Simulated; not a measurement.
# Ti2Ag: a trial structure relaxed, part 4 of 4

The task: take a trial cell of Ti2Ag to zero force and stress.

DFT PBE, scalar-relativistic, plane waves, PAW. Earlier steps stand in the parts before.

## Step 7: What came out

The summary covers parts 1 to 4. Changes of volume or cell count from the first structure of part 1.

| quantity | value |
| --- | --- |
| symmetry at the end (tolerance 0.05 Å) | space group P6_3/mmc (No. 194) |
| conventional cell | a = 2.925 Å, b = 2.925 Å, c = 14.151 Å, α = 90.00°, β = 90.00°, γ = 120.00° |
| volume | 17.47 Å³/atom |
| energy over the elements | +0.06 eV/atom |
| gap on the mesh | none (metal) |

What this shows: The space group P6_3/mmc (No. 194) is kept, and the volume per atom grows by 21.3 % from the first guess. The formation energy is positive, so the separate elements lie lower. No finished test with a distortion of lower symmetry is shown, so the end may be a saddle point. Other magnetic orders were not searched.

Cost: 5 of the runs behind this (inputs of 6 atoms) needed 2.9 to 60 s of wall time each (median 41 s), on one thread of Arm Neoverse V2. The hosts were shared with other jobs. The program was a development build.
